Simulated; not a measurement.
# MoS₂: a line through a two-coordinate scan

Aim: follow the energy of MoS₂ (P-6m2, No. 187; 6 atoms in the cell) along one coordinate, amplitude of mode 9 (297 cm⁻¹), with the other held at amplitude of mode 15 (375 cm⁻¹) = 0.000 Å.

Method: DFT PBE, scalar-relativistic, plane waves, PAW.

7 further runs of the same task are left out: 7 set aside as unsound or not needed.

## (1) Starting point

The structure is hexagonal, space group P-6m2 (No. 187). Conventional cell: a = 3.185 Å, b = 3.185 Å, c = 17.335 Å, α = 90.00°, β = 90.00°, γ = 120.00°. Around Mo (site symmetry -6m2) lie 6 S at 2.41 Å. Around S (site symmetry 3m) lie 3 Mo at 2.41 Å.

As a file:

```
CELL_PARAMETERS angstrom
3.18463 0.00000 0.00000
-1.59232 2.75797 0.00000
0.00000 0.00000 17.33492
ATOMIC_POSITIONS crystal
Mo 0.00000 0.00000 0.00000
S 0.33333 0.66667 0.09015
S 0.33333 0.66667 0.90985
```

It goes back to an entry of the Materials Project, which need not be the stable form.

It is the result of an earlier relaxation at this level (volume 50.75 Å³/atom; gap on the mesh: 1.66 eV).

## (2) What is varied

The energy is mapped over two normal modes frozen in (zone-centre modes of the cell shown, which folds in the wave vector (0, 1/2, 1/2) of the primitive cell).

The axes are (1) amplitude of mode 9 (297 cm⁻¹), largest displacement: 11 values from −0.066 Å; (2) amplitude of mode 15 (375 cm⁻¹), largest displacement: 11 values from −0.060 Å.

Nothing else is relaxed (the cell and all other modes fixed). Energies count from the relaxed high-symmetry cell. Points are written as (first, second).

The modes come from a phonon run on the reference cell, made beforehand.

Displacement patterns for an amplitude of 1 (Å):

```tsv
atom	x1	y1	z1	x2	y2	z2
Mo1	0.000	0.000	0.000	0.000	0.000	-0.620
Mo2	0.000	0.000	0.000	0.000	0.000	0.620
S3	1.000	0.000	0.000	0.000	0.903	-0.430
S4	-1.000	0.000	0.000	0.000	-0.903	0.430
S5	1.000	0.000	0.000	0.000	0.903	0.430
S6	-1.000	0.000	0.000	0.000	-0.903	-0.430
```

## (3) The run at (−0.066 Å, 0.000 Å)

File input.yaml:

```yaml
crystal:
  lattice:
    - [-3.1846304049, 0.0, 0.0]
    - [0.0, 5.5159416646, 0.0]
    - [1.5923152025, -2.7579708323, -17.3349242269]
  atoms:
    - { symbol: Mo, position: [1.0, 0.0, 0.0] }
    - { symbol: Mo, position: [0.5, 0.5, 0.0] }
    - { symbol: S, position: [0.9756479945, 0.2882567879, 0.9098469092] }
    - { symbol: S, position: [0.4341989147, 0.7882567879, 0.9098469092] }
    - { symbol: S, position: [0.5658010853, 0.8784098787, 0.0901530908] }
    - { symbol: S, position: [0.0243520055, 0.3784098787, 0.0901530908] }
basis:
  ecutwfc: 420
kpoints:
  mp_grid: { grid: [8, 8, 8] }
hamiltonian:
  xc: pbe
  pseudopotentials: { kind: paw, paw: { folder: soft_1 } }
scf:
  occupations: { method: gaussian, width: 0.05 }
output:
  forces: true
  stress: true
  eigenvalues: true
```

Started as:

```
$ dft run input.yaml --threads 4 --pin off --max-ram 8192MiB --backend cpu --events-out ev --progress --plain --runs-dir out
```

The program printed (excerpt; [...] marks lines left out):

```text
Warning: RAYON_NUM_THREADS=4 ignored (pool sized by the plan → 4); use --threads N
[...]
Pseudopotentials: kind: paw
Pseudopotential: Mo, paw, valence charge 14, recommended cutoff 420 eV (normal), <dir>
Pseudopotential: S, paw, valence charge 6, recommended cutoff 420 eV (normal), <dir>
Functional definition: PBE
[...]
Crystal: 6 atoms, lattice volume = 304.509 Å³
Basis set: ecut = 420 eV, 6009 PW (Γ), exchange–correlation on 48×80×240 points (8 copies of the dense FFT grid, shifted against one another)
Bands: 32, of which v1, the nominal top of the filled ones, is band 26 counted from 1 (25 counted from 0)
Symmetry: 4 space group operations
Space group: Ima2 (ITA 46), of the structure as read, at distance tolerance 6.7e-5 Å
k-points: 95 of 512 (time reversal used)
[...]
SCF iter   1: F=—  HF=-13528.605527 eV  |F-HF|=—  |Δ(HF+E_count)|=         —  Δρ=5.32e-2  dr2=1.35e1  ethr=3.10e-3  ⟨swp⟩=10.6  Hψ=18990  notcnv=0
[...]
SCF iter   9: F=-13525.611002 eV  HF=-13525.611002 eV  |F-HF|=4.05e-8  |Δ(HF+E_count)|=   9.04e-7  Δρ=3.16e-6  dr2=5.38e-8  ethr=1.92e-10  ⟨swp⟩=6.7  Hψ=18265  notcnv=0
[...]
SCF converged after 9 iterations
Free energy (F): -13525.611002 eV
[...]
E sigma→0 (E₀):  -13525.611002 eV
Fermi energy:    0.611555 eV
[...]
--- Forces (eV/Å), atoms counted from 1 ---
  atom   1  Mo     0.00000000     0.03849160     0.00000000
  atom   2  Mo     0.00000000     0.03849160    -0.00000000
  atom   3  S      0.68376141    -0.01924689     0.04467388
  atom   4  S     -0.68376141    -0.01924689     0.04467388
  atom   5  S      0.68376141    -0.01924689    -0.04467388
  atom   6  S     -0.68376141    -0.01924689    -0.04467388
[...]
--- Stress (GPa, compression-positive) ---
        0.043417       0.000000      -0.000000
        0.000000       0.126908      -0.000000
       -0.000000      -0.000000       0.147020
  P = ⅓ Tr σ = 0.1058 GPa (1.058 kbar)
--- Band table (eV; the first three rows and the last of 95) ---
[...]
```

It took 10 s on 4 threads of Intel Xeon 6975P-C (Granite Rapids), shared host; peak memory 1 GiB.

On the map this point reads 90 meV.

## (4) Variant: occupations.method cold, occupations.width 0.001, ecutwfc left out

Changes to input.yaml since step 3:

```diff
@@ -12,4 +12,2 @@
     - { symbol: S, position: [0.0243520055, 0.3784098787, 0.0901530908] }
-basis:
-  ecutwfc: 420
 kpoints:
@@ -20,6 +18,6 @@
 scf:
-  occupations: { method: gaussian, width: 0.05 }
+  occupations: { method: cold, width: 0.001 }
 output:
   forces: true
+  eigenvalues: true
   stress: true
-  eigenvalues: true
```

Started as:

```
$ dft run input.yaml --threads 4 --pin off --max-ram 8192MiB --backend cpu --events-out ev --progress --plain --runs-dir out
```

The program printed (excerpt; [...] marks lines left out):

```text
Warning: RAYON_NUM_THREADS=4 ignored (pool sized by the plan → 4); use --threads N
[...]
[... 4 set-up lines as earlier in the session ...]
[...]
Crystal: 6 atoms, lattice volume = 304.509 Å³
Basis set: ecut = 420 eV, 6009 PW (Γ), exchange–correlation on 48×80×240 points (8 copies of the dense FFT grid, shifted against one another)
Bands: 32, of which v1, the nominal top of the filled ones, is band 26 counted from 1 (25 counted from 0)
[... 2 set-up lines as earlier in the session ...]
k-points: 95 of 512 (time reversal used)
[...]
SCF iter   1: F=—  HF=-13528.604561 eV  |F-HF|=—  |Δ(HF+E_count)|=         —  Δρ=5.31e-2  dr2=1.35e1  ethr=3.10e-3  ⟨swp⟩=11.1  Hψ=19302  notcnv=0
[...]
Free energy (F): -13525.611002 eV
[...]
E sigma→0 (E₀):  -13525.611002 eV
Fermi energy:    0.612777 eV
Step filling:    the computed levels leave a gap of 1.7197 eV = 1719.7 smearing widths at the electron count; against every level under it full and every level over it empty, smearing changes F+E_penalty+E_count by +0.00e0 meV and its σ→0 estimate by +0.00e0 meV
[...]
--- Forces (eV/Å), atoms counted from 1 ---
  atom   1  Mo     0.00000000     0.03849074     0.00000000
  atom   2  Mo     0.00000000     0.03849074    -0.00000000
  atom   3  S      0.68376152    -0.01924677     0.04467486
  atom   4  S     -0.68376152    -0.01924677     0.04467486
  atom   5  S      0.68376152    -0.01924677    -0.04467486
  atom   6  S     -0.68376152    -0.01924677    -0.04467486
[...]
--- Stress (GPa, compression-positive) ---
        0.043420       0.000000      -0.000000
        0.000000       0.126912      -0.000000
       -0.000000      -0.000000       0.147015
  P = ⅓ Tr σ = 0.1058 GPa (1.058 kbar)
--- Band table (eV; the first three rows and the last of 95) ---
[...]
```

Wall time 11 s (4 threads of Intel Xeon 6975P-C (Granite Rapids), shared host); peak memory 1 GiB.

```tsv
run	ending	energy change	pressure (GPa)	gap (eV)	force (eV/Å)	cycles	time
step 3	converged	0	0.1	1.72	0.69	9	10 s
variant	converged	0.0 meV/atom (σ→0)	0.1	1.72	0.69	9	11 s
```

The changed input (smearing) leaves the energy the same to the digits printed.

## (5) The run at (−0.053 Å, 0.000 Å)

File input.yaml:

```yaml
crystal:
  lattice:
    - [-3.1846304049, 0.0, 0.0]
    - [0.0, 5.5159416646, 0.0]
    - [1.5923152025, -2.7579708323, -17.3349242269]
  atoms:
    - { symbol: Mo, position: [1.0, 0.0, 0.0] }
    - { symbol: Mo, position: [0.5, 0.5, 0.0] }
    - { symbol: S, position: [0.9715030865, 0.2882567879, 0.9098469092] }
    - { symbol: S, position: [0.4383438227, 0.7882567879, 0.9098469092] }
    - { symbol: S, position: [0.5616561773, 0.8784098787, 0.0901530908] }
    - { symbol: S, position: [0.0284969135, 0.3784098787, 0.0901530908] }
basis:
  ecutwfc: 420
kpoints:
  mp_grid: { grid: [8, 8, 8] }
hamiltonian:
  xc: pbe
  pseudopotentials: { kind: paw, paw: { folder: soft_1 } }
scf:
  occupations: { method: gaussian, width: 0.05 }
output:
  forces: true
  stress: true
  eigenvalues: true
```

Started as:

```
$ dft run input.yaml --threads 4 --pin off --max-ram 8192MiB --backend cpu --events-out ev --progress --plain --runs-dir out
```

The program printed (excerpt; [...] marks lines left out):

```text
Warning: RAYON_NUM_THREADS=4 ignored (pool sized by the plan → 4); use --threads N
[...]
[... 4 set-up lines as earlier in the session ...]
[...]
Crystal: 6 atoms, lattice volume = 304.509 Å³
Basis set: ecut = 420 eV, 6009 PW (Γ), exchange–correlation on 48×80×240 points (8 copies of the dense FFT grid, shifted against one another)
Bands: 32, of which v1, the nominal top of the filled ones, is band 26 counted from 1 (25 counted from 0)
[... 2 set-up lines as earlier in the session ...]
k-points: 95 of 512 (time reversal used)
[...]
SCF iter   1: F=—  HF=-13528.639998 eV  |F-HF|=—  |Δ(HF+E_count)|=         —  Δρ=5.32e-2  dr2=1.35e1  ethr=3.10e-3  ⟨swp⟩=10.6  Hψ=18905  notcnv=0
[...]
SCF iter   9: F=-13525.643516 eV  HF=-13525.643516 eV  |F-HF|=2.94e-8  |Δ(HF+E_count)|=   8.72e-7  Δρ=3.03e-6  dr2=4.16e-8  ethr=1.92e-10  ⟨swp⟩=6.9  Hψ=18327  notcnv=0
[...]
SCF converged after 9 iterations
Free energy (F): -13525.643516 eV
[...]
E sigma→0 (E₀):  -13525.643516 eV
Fermi energy:    0.609864 eV
[...]
--- Forces (eV/Å), atoms counted from 1 ---
  atom   1  Mo     0.00000000     0.02476629     0.00000000
  atom   2  Mo     0.00000000     0.02476629    -0.00000000
  atom   3  S      0.54773698    -0.01238449     0.02814328
  atom   4  S     -0.54773698    -0.01238449     0.02814328
  atom   5  S      0.54773698    -0.01238449    -0.02814328
  atom   6  S     -0.54773698    -0.01238449    -0.02814328
[...]
--- Stress (GPa, compression-positive) ---
        0.028060       0.000000      -0.000000
        0.000000       0.082113      -0.000000
       -0.000000      -0.000000       0.092639
  P = ⅓ Tr σ = 0.0676 GPa (0.676 kbar)
--- Band table (eV; the first three rows and the last of 95) ---
[...]
```

It took 10 s on 4 threads of Intel Xeon 6975P-C (Granite Rapids), shared host; peak memory 1 GiB.

That is 58 meV from the zero.

## (6) The run at (−0.040 Å, 0.000 Å)

File input.yaml:

```yaml
crystal:
  lattice:
    - [-3.1846304049, 0.0, 0.0]
    - [0.0, 5.5159416646, 0.0]
    - [1.5923152025, -2.7579708323, -17.3349242269]
  atoms:
    - { symbol: Mo, position: [1.0, 0.0, 0.0] }
    - { symbol: Mo, position: [0.5, 0.5, 0.0] }
    - { symbol: S, position: [0.9673581786, 0.2882567879, 0.9098469092] }
    - { symbol: S, position: [0.4424887306, 0.7882567879, 0.9098469092] }
    - { symbol: S, position: [0.5575112694, 0.8784098787, 0.0901530908] }
    - { symbol: S, position: [0.0326418214, 0.3784098787, 0.0901530908] }
basis:
  ecutwfc: 420
kpoints:
  mp_grid: { grid: [8, 8, 8] }
hamiltonian:
  xc: pbe
  pseudopotentials: { kind: paw, paw: { folder: soft_1 } }
scf:
  occupations: { method: gaussian, width: 0.05 }
output:
  forces: true
  stress: true
  eigenvalues: true
```

Started as:

```
$ dft run input.yaml --threads 4 --pin off --max-ram 8192MiB --backend cpu --events-out ev --progress --plain --runs-dir out
```

The program printed (excerpt; [...] marks lines left out):

```text
Warning: RAYON_NUM_THREADS=4 ignored (pool sized by the plan → 4); use --threads N
[...]
[... 4 set-up lines as earlier in the session ...]
[...]
Crystal: 6 atoms, lattice volume = 304.509 Å³
Basis set: ecut = 420 eV, 6009 PW (Γ), exchange–correlation on 48×80×240 points (8 copies of the dense FFT grid, shifted against one another)
Bands: 32, of which v1, the nominal top of the filled ones, is band 26 counted from 1 (25 counted from 0)
[... 2 set-up lines as earlier in the session ...]
k-points: 95 of 512 (time reversal used)
[...]
SCF iter   1: F=—  HF=-13528.667247 eV  |F-HF|=—  |Δ(HF+E_count)|=         —  Δρ=5.32e-2  dr2=1.35e1  ethr=3.10e-3  ⟨swp⟩=10.5  Hψ=18816  notcnv=0
[...]
SCF iter   9: F=-13525.668834 eV  HF=-13525.668834 eV  |F-HF|=4.32e-8  |Δ(HF+E_count)|=   8.36e-7  Δρ=3.26e-6  dr2=5.72e-8  ethr=1.92e-10  ⟨swp⟩=6.9  Hψ=18217  notcnv=0
[...]
SCF converged after 9 iterations
Free energy (F): -13525.668834 eV
[...]
E sigma→0 (E₀):  -13525.668834 eV
Fermi energy:    0.608503 eV
[...]
--- Forces (eV/Å), atoms counted from 1 ---
  atom   1  Mo     0.00000000     0.01408850     0.00000000
  atom   2  Mo     0.00000000     0.01408850    -0.00000000
  atom   3  S      0.41122642    -0.00704594     0.01526863
  atom   4  S     -0.41122642    -0.00704594     0.01526863
  atom   5  S      0.41122642    -0.00704594    -0.01526863
  atom   6  S     -0.41122642    -0.00704594    -0.01526863
[...]
--- Stress (GPa, compression-positive) ---
        0.016039       0.000000      -0.000000
        0.000000       0.047099      -0.000000
       -0.000000      -0.000000       0.050308
  P = ⅓ Tr σ = 0.0378 GPa (0.378 kbar)
--- Band table (eV; the first three rows and the last of 95) ---
[...]
```

Run time: 11 s. Hardware: 4 threads of Intel Xeon 6975P-C (Granite Rapids), shared host; peak memory 1 GiB.

Energy on the map's scale: 33 meV.

## (7) Grid point (−0.026 Å, 0.000 Å)

File input.yaml:

```yaml
crystal:
  lattice:
    - [-3.1846304049, 0.0, 0.0]
    - [0.0, 5.5159416646, 0.0]
    - [1.5923152025, -2.7579708323, -17.3349242269]
  atoms:
    - { symbol: Mo, position: [1.0, 0.0, 0.0] }
    - { symbol: Mo, position: [0.5, 0.5, 0.0] }
    - { symbol: S, position: [0.9632132706, 0.2882567879, 0.9098469092] }
    - { symbol: S, position: [0.4466336386, 0.7882567879, 0.9098469092] }
    - { symbol: S, position: [0.5533663614, 0.8784098787, 0.0901530908] }
    - { symbol: S, position: [0.0367867294, 0.3784098787, 0.0901530908] }
basis:
  ecutwfc: 420
kpoints:
  mp_grid: { grid: [8, 8, 8] }
hamiltonian:
  xc: pbe
  pseudopotentials: { kind: paw, paw: { folder: soft_1 } }
scf:
  occupations: { method: gaussian, width: 0.05 }
output:
  forces: true
  stress: true
  eigenvalues: true
```

Started as:

```
$ dft run input.yaml --threads 4 --pin off --max-ram 8192MiB --backend cpu --events-out ev --progress --plain --runs-dir out
```

The program printed (excerpt; [...] marks lines left out):

```text
Warning: RAYON_NUM_THREADS=4 ignored (pool sized by the plan → 4); use --threads N
[...]
[... 4 set-up lines as earlier in the session ...]
[...]
Crystal: 6 atoms, lattice volume = 304.509 Å³
Basis set: ecut = 420 eV, 6009 PW (Γ), exchange–correlation on 48×80×240 points (8 copies of the dense FFT grid, shifted against one another)
Bands: 32, of which v1, the nominal top of the filled ones, is band 26 counted from 1 (25 counted from 0)
[... 2 set-up lines as earlier in the session ...]
k-points: 95 of 512 (time reversal used)
[...]
SCF iter   1: F=—  HF=-13528.686303 eV  |F-HF|=—  |Δ(HF+E_count)|=         —  Δρ=5.32e-2  dr2=1.35e1  ethr=3.10e-3  ⟨swp⟩=10.6  Hψ=18850  notcnv=0
[...]
SCF iter   9: F=-13525.686935 eV  HF=-13525.686935 eV  |F-HF|=4.14e-8  |Δ(HF+E_count)|=   8.34e-7  Δρ=3.11e-6  dr2=5.51e-8  ethr=1.92e-10  ⟨swp⟩=6.9  Hψ=18288  notcnv=0
[...]
SCF converged after 9 iterations
Free energy (F): -13525.686935 eV
[...]
E sigma→0 (E₀):  -13525.686935 eV
Fermi energy:    0.607555 eV
[...]
--- Forces (eV/Å), atoms counted from 1 ---
  atom   1  Mo     0.00000000     0.00645981    -0.00000000
  atom   2  Mo     0.00000000     0.00645981    -0.00000000
  atom   3  S      0.27435327    -0.00323167     0.00607954
  atom   4  S     -0.27435327    -0.00323167     0.00607954
  atom   5  S      0.27435327    -0.00323167    -0.00607954
  atom   6  S     -0.27435327    -0.00323167    -0.00607954
[...]
--- Stress (GPa, compression-positive) ---
        0.007485       0.000000      -0.000000
        0.000000       0.022071      -0.000000
       -0.000000      -0.000000       0.020080
  P = ⅓ Tr σ = 0.0165 GPa (0.165 kbar)
--- Band table (eV; the first three rows and the last of 95) ---
[...]
```

Wall time 11 s (4 threads of Intel Xeon 6975P-C (Granite Rapids), shared host); peak memory 1 GiB.

That is 14 meV from the zero.

## (8) Variant: ecutwfc 700 eV

Changes to input.yaml since step 7:

```diff
@@ -13,3 +13,3 @@
 basis:
-  ecutwfc: 420
+  ecutwfc: "700 eV"
 kpoints:
@@ -23,3 +23,3 @@
   forces: true
+  eigenvalues: true
   stress: true
-  eigenvalues: true
```

Started as:

```
$ dft run input.yaml --threads 4 --pin off --max-ram 8192MiB --backend cpu --events-out ev --progress --plain --runs-dir out
```

The program printed (excerpt; [...] marks lines left out):

```text
Warning: RAYON_NUM_THREADS=4 ignored (pool sized by the plan → 4); use --threads N
[...]
[... 4 set-up lines as earlier in the session ...]
[...]
Crystal: 6 atoms, lattice volume = 304.509 Å³
Basis set: ecut = 700 eV, 12775 PW (Γ), exchange–correlation on 60×96×320 points (8 copies of the dense FFT grid, shifted against one another)
Bands: 32, of which v1, the nominal top of the filled ones, is band 26 counted from 1 (25 counted from 0)
[... 2 set-up lines as earlier in the session ...]
k-points: 95 of 512 (time reversal used)
[...]
SCF iter   1: F=—  HF=-13528.690330 eV  |F-HF|=—  |Δ(HF+E_count)|=         —  Δρ=5.32e-2  dr2=1.35e1  ethr=3.10e-3  ⟨swp⟩=10.7  Hψ=18931  notcnv=0
[...]
SCF iter   9: F=-13525.691311 eV  HF=-13525.691311 eV  |F-HF|=7.54e-8  |Δ(HF+E_count)|=   8.62e-7  Δρ=3.60e-6  dr2=9.09e-8  ethr=1.92e-10  ⟨swp⟩=7.0  Hψ=18579  notcnv=0
[...]
SCF converged after 9 iterations
Free energy (F): -13525.691311 eV
[...]
E sigma→0 (E₀):  -13525.691311 eV
Fermi energy:    0.607445 eV
[...]
--- Forces (eV/Å), atoms counted from 1 ---
  atom   1  Mo     0.00000000     0.00646432    -0.00000000
  atom   2  Mo     0.00000000     0.00646432    -0.00000000
  atom   3  S      0.27437684    -0.00323376     0.00475262
  atom   4  S     -0.27437684    -0.00323376     0.00475262
  atom   5  S      0.27437684    -0.00323376    -0.00475262
  atom   6  S     -0.27437684    -0.00323376    -0.00475262
[...]
--- Stress (GPa, compression-positive) ---
        0.002828       0.000000      -0.000000
        0.000000       0.017425      -0.000000
       -0.000000      -0.000000       0.015723
  P = ⅓ Tr σ = 0.0120 GPa (0.120 kbar)
--- Band table (eV; the first three rows and the last of 95) ---
[...]
```

Run time: 26 s. Hardware: 4 threads of Intel Xeon 6975P-C (Granite Rapids), shared host; peak memory 1.8 GiB.

```tsv
run	ending	energy change	pressure (GPa)	gap (eV)	force (eV/Å)	cycles	time
step 7	converged	0	0.0	1.71	0.27	9	11 s
variant	converged	-0.7 meV/atom	0.0	1.71	0.27	9	26 s
```

Changing the cutoff moves the energy by -0.7 meV/atom. More plane waves (700 against 420 eV) lower the energy, so the reference carries about that much basis error. Cost: 26 s against 11 s.

[end of part 1 of 2]
